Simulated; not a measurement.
# Cu3O2: a line through a two-coordinate scan

One line of a two-coordinate grid on Cu₃O₂ (I4/mmm, No. 139; 5 atoms in the cell): lattice constant c is varied, at lattice constant a (and b) = 3.871 Å.

Method: DFT LDA, scalar-relativistic, plane waves, PAW.

16 further runs of the same task are left out: 16 set aside as unsound or not needed.

## Step 1: The structure to begin with

The structure is tetragonal, space group I4/mmm (No. 139). Conventional cell: a = 3.910 Å, b = 3.910 Å, c = 7.177 Å, α = 90.00°, β = 90.00°, γ = 90.00°. Cu (site symmetry -4m2) has 2 O at 1.79 Å as nearest neighbours. Around Cu (site symmetry 4/mmm) lie 4 O at 1.96 Å. O (site symmetry mmm) is surrounded by 4 Cu at 1.79 to 1.96 Å.

As a file:

```
Cu O
1.0
    -1.95500    1.95500    3.58849
     1.95500   -1.95500    3.58849
     1.95500    1.95500   -3.58849
Cu O
3 2
Direct
  0.25000 0.75000 0.50000
  0.75000 0.25000 0.50000
  0.00000 0.00000 0.00000
  0.00000 0.50000 0.50000
  0.50000 0.00000 0.50000
```

It goes back to an entry of the Materials Project, which need not be the stable form.

It is the result of an earlier relaxation at this level (volume 10.97 Å³/atom; gap on the mesh: none (metal)).

## Step 2: What is varied

The energy is mapped over the lattice constants a and c of the conventional cell.

First coordinate, lattice constant a (and b): 7 values from 3.793 to 4.027 Å. Second coordinate, lattice constant c: 7 values from 6.603 to 7.751 Å.

Nothing else is relaxed (symmetry fixes all fractional coordinates). Energies count from the relaxed crystal. Points are written as (first, second).

## Step 3: Point (3.871 Å, 6.794 Å)

File input.yaml:

```yaml
crystal:
  lattice:
    - [-1.93545, 1.93545, 3.3971]
    - [1.93545, -1.93545, 3.3971]
    - [1.93545, 1.93545, -3.3971]
  atoms:
    - { symbol: Cu, position: [0.25, 0.75, 0.5] }
    - { symbol: Cu, position: [0.75, 0.25, 0.5] }
    - { symbol: Cu, position: [0.0, 0.0, 0.0] }
    - { symbol: O, position: [0.0, 0.5, 0.5] }
    - { symbol: O, position: [0.5, 0.0, 0.5] }
basis:
  ecutwfc: 520.0
kpoints:
  mp_grid: { grid: [14, 14, 14] }
hamiltonian:
  xc: lda
  pseudopotentials: { kind: paw, paw: { folder: soft_1 } }
scf:
  occupations: { method: gaussian, width: 0.15 }
output:
  forces: true
  stress: true
  eigenvalues: true
```

Launch:

```sh
$ dft run input.yaml --threads 4 --pin off --max-ram 8192MiB --backend cpu --events-out ev --progress --plain --runs-dir out
```

Log, shortened:

```text
Warning: <dir> the record states the generating functional pbe (its physics header spells it `PBE`), which answers neither for hamiltonian.xc's functional nor for the lda family's — results may be inconsistent (PPs are generated against a specific XC)
[...]
Warning: RAYON_NUM_THREADS=4 ignored (pool sized by the plan → 4); use --threads N
[...]
Pseudopotentials: kind: paw
Pseudopotential: Cu, paw, valence charge 19, recommended cutoff 420 eV (normal), <dir>
Pseudopotential: O, paw, valence charge 6, recommended cutoff 420 eV (normal), <dir>
Functional definition: SPW92
[...]
Crystal: 5 atoms, lattice volume = 50.902 Å³
Basis set: ecut = 520 eV, 1357 PW (Γ)
Bands: 42, of which v1, the nominal top of the filled ones, is band 35 counted from 1 (34 counted from 0)
Symmetry: 16 space group operations
Space group: I4/mmm (ITA 139), of the structure as read, at distance tolerance 3.7e-5 Å
k-points: 244 of 2744
[...]
SCF iter   1: F=—  HF=-20774.049630 eV  |F-HF|=—  |Δ(HF+E_count)|=         —  Δρ=9.71e-2  dr2=2.10e0  ethr=3.10e-3  ⟨swp⟩=5.5  Hψ=33610  notcnv=0  defer=22
[...]
SCF iter  10: F=-20773.893645 eV  HF=-20773.893645 eV  |F-HF|=1.17e-9  |Δ(HF+E_count)|=   2.61e-7  Δρ=2.65e-6  dr2=1.24e-9  ethr=1.45e-10  ⟨swp⟩=8.2  Hψ=47251  notcnv=0
[...]
SCF converged after 10 iterations
Free energy (F): -20773.893645 eV
[...]
E sigma→0 (E₀):  -20773.882817 eV
Entropy (-TS):   -0.021657 eV (-4.331 meV/atom)
Fermi energy:    13.074077 eV
[...]
--- Forces (eV/Å), atoms counted from 1 ---
  atom   1  Cu    -0.00000000    -0.00000000     0.00000000
  atom   2  Cu    -0.00000000    -0.00000000     0.00000000
  atom   3  Cu     0.00000000     0.00000000    -0.00000000
  atom   4  O      0.00000000     0.00000000    -0.00000000
  atom   5  O      0.00000000     0.00000000     0.00000000
[...]
--- Stress (GPa, compression-positive) ---
        9.452513       0.000000       0.000000
        0.000000       9.452513       0.000000
        0.000000      -0.000000      47.891091
  P = ⅓ Tr σ = 22.2654 GPa (222.654 kbar)
--- Band table (eV; the first three rows and the last of 244) ---
[...]
```

It took 24 s on 4 threads of Arm Neoverse N1, shared host; peak memory 0.73 GiB.

On the map this point reads 84 meV/atom.

## Step 4: Grid point (3.871 Å, 6.986 Å)

input.yaml, as its differences from that of step 3:

```diff
@@ -2,5 +2,5 @@
   lattice:
-    - [-1.93545, 1.93545, 3.3971]
-    - [1.93545, -1.93545, 3.3971]
-    - [1.93545, 1.93545, -3.3971]
+    - [-1.93545, 1.93545, 3.4928]
+    - [1.93545, -1.93545, 3.4928]
+    - [1.93545, 1.93545, -3.4928]
   atoms:
```

Launch:

```sh
$ dft run input.yaml --threads 4 --pin off --max-ram 8192MiB --backend cpu --events-out ev --progress --plain --runs-dir out
```

Log, shortened:

```text
[...]
SCF converged after 11 iterations
Free energy (F): -20774.199736 eV
[...]
E sigma→0 (E₀):  -20774.189492 eV
Entropy (-TS):   -0.020487 eV (-4.097 meV/atom)
Fermi energy:    12.480688 eV
[...]
--- Forces (eV/Å), atoms counted from 1 ---
  atom   1  Cu    -0.00000000     0.00000000    -0.00000000
  atom   2  Cu     0.00000000     0.00000000     0.00000000
  atom   3  Cu     0.00000000     0.00000000     0.00000000
  atom   4  O     -0.00000000    -0.00000000     0.00000000
  atom   5  O      0.00000000    -0.00000000     0.00000000
[...]
--- Stress (GPa, compression-positive) ---
        5.960566       0.000000       0.000000
        0.000000       5.960566      -0.000000
        0.000000      -0.000000      21.715303
  P = ⅓ Tr σ = 11.2121 GPa (112.121 kbar)
--- Band table (eV; the first three rows and the last of 244) ---
[...]
```

Run time: 27 s. Hardware: 4 threads of Arm Neoverse N1, shared host; peak memory 0.74 GiB.

Energy on the map's scale: 22 meV/atom.

## Step 5: Point (3.871 Å, 7.177 Å)

input.yaml, as its differences from that of step 4:

```diff
@@ -2,5 +2,5 @@
   lattice:
-    - [-1.93545, 1.93545, 3.4928]
-    - [1.93545, -1.93545, 3.4928]
-    - [1.93545, 1.93545, -3.4928]
+    - [-1.93545, 1.93545, 3.5884925292]
+    - [1.93545, -1.93545, 3.5884925292]
+    - [1.93545, 1.93545, -3.5884925292]
   atoms:
```

Launch:

```sh
$ dft run input.yaml --threads 4 --pin off --max-ram 8192MiB --backend cpu --events-out ev --progress --plain --runs-dir out
```

Log, shortened:

```text
Warning: <dir> the record states the generating functional pbe (its physics header spells it `PBE`), which answers neither for hamiltonian.xc's functional nor for the lda family's — results may be inconsistent (PPs are generated against a specific XC)
[...]
Warning: RAYON_NUM_THREADS=4 ignored (pool sized by the plan → 4); use --threads N
[...]
[... 4 set-up lines as earlier in the session ...]
[...]
Crystal: 5 atoms, lattice volume = 53.769 Å³
Basis set: ecut = 520 eV, 1437 PW (Γ)
Bands: 42, of which v1, the nominal top of the filled ones, is band 35 counted from 1 (34 counted from 0)
[... 1 set-up line as earlier in the session ...]
Space group: I4/mmm (ITA 139), of the structure as read, at distance tolerance 3.8e-5 Å
k-points: 244 of 2744
[...]
SCF iter   1: F=—  HF=-20774.570296 eV  |F-HF|=—  |Δ(HF+E_count)|=         —  Δρ=1.00e-1  dr2=2.95e0  ethr=3.10e-3  ⟨swp⟩=5.5  Hψ=33356  notcnv=0  defer=36
[...]
SCF iter  11: F=-20774.301604 eV  HF=-20774.301604 eV  |F-HF|=1.09e-11  |Δ(HF+E_count)|=  7.64e-10  Δρ=6.63e-7  dr2=5.50e-11  ethr=8.51e-12  ⟨swp⟩=1.9  Hψ=28344  notcnv=0
[...]
SCF converged after 11 iterations
Free energy (F): -20774.301604 eV
[...]
E sigma→0 (E₀):  -20774.291851 eV
Entropy (-TS):   -0.019506 eV (-3.901 meV/atom)
Fermi energy:    11.925842 eV
[...]
--- Forces (eV/Å), atoms counted from 1 ---
  atom   1  Cu     0.00000000     0.00000000     0.00000000
  atom   2  Cu     0.00000000     0.00000000     0.00000000
  atom   3  Cu    -0.00000000     0.00000000     0.00000000
  atom   4  O      0.00000000     0.00000000     0.00000000
  atom   5  O      0.00000000     0.00000000     0.00000000
[...]
--- Stress (GPa, compression-positive) ---
        2.918354      -0.000000       0.000000
       -0.000000       2.918354       0.000000
        0.000000       0.000000       2.003191
  P = ⅓ Tr σ = 2.6133 GPa (26.133 kbar)
--- Band table (eV; the first three rows and the last of 244) ---
[...]
```

Run time: 28 s. Hardware: 4 threads of Arm Neoverse N1, shared host; peak memory 0.75 GiB.

That is 2.0 meV/atom from the zero.

## Step 6: Variant: occupations.method cold, occupations.width 0.2, scf.algorithm direct_min, ecutwfc left out

input.yaml, as its differences from that of step 5:

```diff
@@ -11,4 +11,2 @@
     - { symbol: O, position: [0.5, 0.0, 0.5] }
-basis:
-  ecutwfc: 520.0
 kpoints:
@@ -19,6 +17,7 @@
 scf:
-  occupations: { method: gaussian, width: 0.15 }
+  occupations: { method: cold, width: 0.2 }
+  algorithm: direct_min
 output:
   forces: true
+  eigenvalues: true
   stress: true
-  eigenvalues: true
```

Launch:

```sh
$ dft run input.yaml --threads 4 --pin off --max-ram 8192MiB --backend cpu --events-out ev --progress --plain --runs-dir out
```

Log, shortened:

```text
Warning: <dir> the record states the generating functional pbe (its physics header spells it `PBE`), which answers neither for hamiltonian.xc's functional nor for the lda family's — results may be inconsistent (PPs are generated against a specific XC)
[...]
Warning: RAYON_NUM_THREADS=4 ignored (pool sized by the plan → 4); use --threads N
[...]
[... 4 set-up lines as earlier in the session ...]
[...]
Crystal: 5 atoms, lattice volume = 53.769 Å³
Basis set: ecut = 420 eV, 1071 PW (Γ)
Bands: 42, of which v1, the nominal top of the filled ones, is band 35 counted from 1 (34 counted from 0)
[... 2 set-up lines as earlier in the session ...]
k-points: 244 of 2744
[...]
SCF converged after 14 iterations
Stability not checked: this state was not tested for a lower state beside it, because cold or Methfessel-Paxton smearing, or corrected tetrahedra, fill the levels in a way that the test cannot read (fill_not_monotonic; see scf.lower_state_search)
Free energy (F): -20774.271761 eV
[...]
E sigma→0 (E₀):  -20774.275348 eV
Entropy (-TS):   0.010763 eV (2.153 meV/atom)
Fermi energy:    11.913656 eV
[...]
--- Forces (eV/Å), atoms counted from 1 ---
  atom   1  Cu     0.00000000     0.00000000     0.00000000
  atom   2  Cu     0.00000000     0.00000000     0.00000000
  atom   3  Cu    -0.00000000     0.00000000    -0.00000000
  atom   4  O      0.00000000     0.00000000     0.00000000
  atom   5  O      0.00000000     0.00000000     0.00000000
[...]
--- Stress (GPa, compression-positive) ---
        2.784731      -0.000000      -0.000000
       -0.000000       2.784731      -0.000000
        0.000000      -0.000000       2.031384
  P = ⅓ Tr σ = 2.5336 GPa (25.336 kbar)
--- Band table (eV; the first three rows and the last of 244) ---
[...]
```

Run time: 2 min. Hardware: 4 threads of Arm Neoverse N1, shared host; peak memory 1.7 GiB.

```
    run     ending        energy change  pressure (GPa)  gap (eV)  force (eV/Å)  cycles   time
 step 5  converged                    0             2.6      0.00          0.00      11   28 s
variant  converged  +3.3 meV/atom (σ→0)             2.5      0.00          0.00      14  2 min
```

Changing the smearing, solver and cutoff moves the energy by +3.3 meV/atom (σ→0 values). More than one kind of setting changed, and this run alone doesn't tell their shares apart. Cost: 14 SCF cycles against 11, 2 min against 28 s. These settings are too coarse to quote as the system's properties.

## Step 7: The run at (3.871 Å, 7.368 Å)

input.yaml, as its differences from that of step 5:

```diff
@@ -2,5 +2,5 @@
   lattice:
-    - [-1.93545, 1.93545, 3.5884925292]
-    - [1.93545, -1.93545, 3.5884925292]
-    - [1.93545, 1.93545, -3.5884925292]
+    - [-1.93545, 1.93545, 3.6842]
+    - [1.93545, -1.93545, 3.6842]
+    - [1.93545, 1.93545, -3.6842]
   atoms:
```

Launch:

```sh
$ dft run input.yaml --threads 4 --pin off --max-ram 8192MiB --backend cpu --events-out ev --progress --plain --runs-dir out
```

Log, shortened:

```text
[...]
SCF converged after 10 iterations
Free energy (F): -20774.250611 eV
[...]
E sigma→0 (E₀):  -20774.241289 eV
Entropy (-TS):   -0.018643 eV (-3.729 meV/atom)
Fermi energy:    11.405959 eV
[...]
--- Forces (eV/Å), atoms counted from 1 ---
  atom   1  Cu     0.00000000     0.00000000     0.00000000
  atom   2  Cu     0.00000000     0.00000000     0.00000000
  atom   3  Cu    -0.00000000     0.00000000     0.00000000
  atom   4  O      0.00000000     0.00000000     0.00000000
  atom   5  O      0.00000000     0.00000000     0.00000000
[...]
--- Stress (GPa, compression-positive) ---
        0.259174       0.000000      -0.000000
        0.000000       0.259174      -0.000000
       -0.000000      -0.000000     -12.657877
  P = ⅓ Tr σ = -4.0465 GPa (-40.465 kbar)
--- Band table (eV; the first three rows and the last of 244) ---
[...]
```

It took 24 s on 4 threads of Arm Neoverse N1, shared host; peak memory 0.76 GiB.

That is 12 meV/atom from the zero.

## Step 8: Point (3.871 Å, 7.560 Å)

input.yaml, as its differences from that of step 7:

```diff
@@ -2,5 +2,5 @@
   lattice:
-    - [-1.93545, 1.93545, 3.6842]
-    - [1.93545, -1.93545, 3.6842]
-    - [1.93545, 1.93545, -3.6842]
+    - [-1.93545, 1.93545, 3.7799]
+    - [1.93545, -1.93545, 3.7799]
+    - [1.93545, 1.93545, -3.7799]
   atoms:
```

Launch:

```sh
$ dft run input.yaml --threads 4 --pin off --max-ram 8192MiB --backend cpu --events-out ev --progress --plain --runs-dir out
```

Log, shortened:

```text
[...]
SCF converged after 10 iterations
Free energy (F): -20774.086703 eV
[...]
E sigma→0 (E₀):  -20774.077757 eV
Entropy (-TS):   -0.017892 eV (-3.578 meV/atom)
Fermi energy:    10.917809 eV
[...]
--- Forces (eV/Å), atoms counted from 1 ---
  atom   1  Cu     0.00000000    -0.00000000     0.00000000
  atom   2  Cu     0.00000000    -0.00000000     0.00000000
  atom   3  Cu    -0.00000000     0.00000000     0.00000000
  atom   4  O      0.00000000     0.00000000     0.00000000
  atom   5  O      0.00000000     0.00000000     0.00000000
[...]
--- Stress (GPa, compression-positive) ---
       -2.072747       0.000000       0.000000
        0.000000      -2.072747      -0.000000
        0.000000       0.000000     -23.394112
  P = ⅓ Tr σ = -9.1799 GPa (-91.799 kbar)
--- Band table (eV; the first three rows and the last of 244) ---
[...]
```

It took 23 s on 4 threads of Arm Neoverse N1, shared host; peak memory 0.77 GiB.

On the map this point reads 45 meV/atom.

## Step 9: Point (3.871 Å, 7.751 Å)

input.yaml, as its differences from that of step 8:

```diff
@@ -2,5 +2,5 @@
   lattice:
-    - [-1.93545, 1.93545, 3.7799]
-    - [1.93545, -1.93545, 3.7799]
-    - [1.93545, 1.93545, -3.7799]
+    - [-1.93545, 1.93545, 3.87555]
+    - [1.93545, -1.93545, 3.87555]
+    - [1.93545, 1.93545, -3.87555]
   atoms:
```

Launch:

```sh
$ dft run input.yaml --threads 4 --pin off --max-ram 8192MiB --backend cpu --events-out ev --progress --plain --runs-dir out
```

Log, shortened:

```text
Warning: <dir> the record states the generating functional pbe (its physics header spells it `PBE`), which answers neither for hamiltonian.xc's functional nor for the lda family's — results may be inconsistent (PPs are generated against a specific XC)
[...]
Warning: RAYON_NUM_THREADS=4 ignored (pool sized by the plan → 4); use --threads N
[...]
[... 4 set-up lines as earlier in the session ...]
[...]
Crystal: 5 atoms, lattice volume = 58.071 Å³
Basis set: ecut = 520 eV, 1567 PW (Γ)
Bands: 42, of which v1, the nominal top of the filled ones, is band 35 counted from 1 (34 counted from 0)
[... 1 set-up line as earlier in the session ...]
Space group: I4/mmm (ITA 139), of the structure as read, at distance tolerance 3.9e-5 Å
k-points: 244 of 2744
[...]
SCF iter   1: F=—  HF=-20774.496246 eV  |F-HF|=—  |Δ(HF+E_count)|=         —  Δρ=1.18e-1  dr2=5.69e0  ethr=3.10e-3  ⟨swp⟩=5.5  Hψ=33333  notcnv=0  defer=50
[...]
SCF iter  10: F=-20773.841268 eV  HF=-20773.841268 eV  |F-HF|=1.28e-8  |Δ(HF+E_count)|=   2.94e-8  Δρ=7.11e-6  dr2=1.60e-8  ethr=1.45e-10  ⟨swp⟩=9.4  Hψ=43673  notcnv=0
[...]
SCF converged after 10 iterations
Free energy (F): -20773.841268 eV
[...]
E sigma→0 (E₀):  -20773.832403 eV
Entropy (-TS):   -0.017730 eV (-3.546 meV/atom)
Fermi energy:    10.455665 eV
[...]
--- Forces (eV/Å), atoms counted from 1 ---
  atom   1  Cu    -0.00000000     0.00000000     0.00000000
  atom   2  Cu    -0.00000000     0.00000000     0.00000000
  atom   3  Cu    -0.00000000     0.00000000    -0.00000000
  atom   4  O      0.00000000     0.00000000     0.00000000
  atom   5  O      0.00000000     0.00000000     0.00000000
[...]
--- Stress (GPa, compression-positive) ---
       -4.135814       0.000000       0.000000
        0.000000      -4.135814      -0.000000
        0.000000       0.000000     -31.010880
  P = ⅓ Tr σ = -13.0942 GPa (-130.942 kbar)
--- Band table (eV; the first three rows and the last of 244) ---
[...]
```

Wall time 23 s (4 threads of Arm Neoverse N1, shared host); peak memory 0.78 GiB.

That is 94 meV/atom from the zero.

## Step 10: Results

```
lattice constant c (Å)  step  energy (meV/atom)  slope (meV/atom per Å)  pressure (GPa)
                 6.603     –                199                    −768            36.4
                 6.794     3                 84                    −448            22.3
                 6.986     4                 22                    −203            11.2
                 7.177     5                2.0                     −19             2.6
                 7.368     7                 12                     118            −4.0
                 7.560     8                 45                     219            −9.2
                 7.751     9                 94                     290           −13.1
```

Energies count from the relaxed crystal. Rows without a step come from runs not printed here or follow by symmetry. Slopes come from the forces (and the stress, where the cell changes), not from differences of energies.

```
                                                                                                                         run        outcome
step 6, run with occupations.method cold, occupations.width 0.2, scf.algorithm direct_min, ecutwfc left out (against step 5)  +3.3 meV/atom
```

In words: Along the line the energy is lowest at 7.177 Å, 2.0 meV/atom from the zero. Energies and slopes round the minimum, fitted together, put the minimum at 7.2000 Å, with a curvature of about 800 meV/atom per Å². The well is lopsided: two grid steps out, the energy rises by 82 meV/atom towards smaller values and 43 meV/atom towards larger ones. The highest point computed, at 6.603 Å, lies 197 meV/atom above the lowest. This is one cut through a surface in two coordinates; the map's lowest point lies off it. Spin polarisation is off in the runs that give these values; a magnetic solution could lie lower.
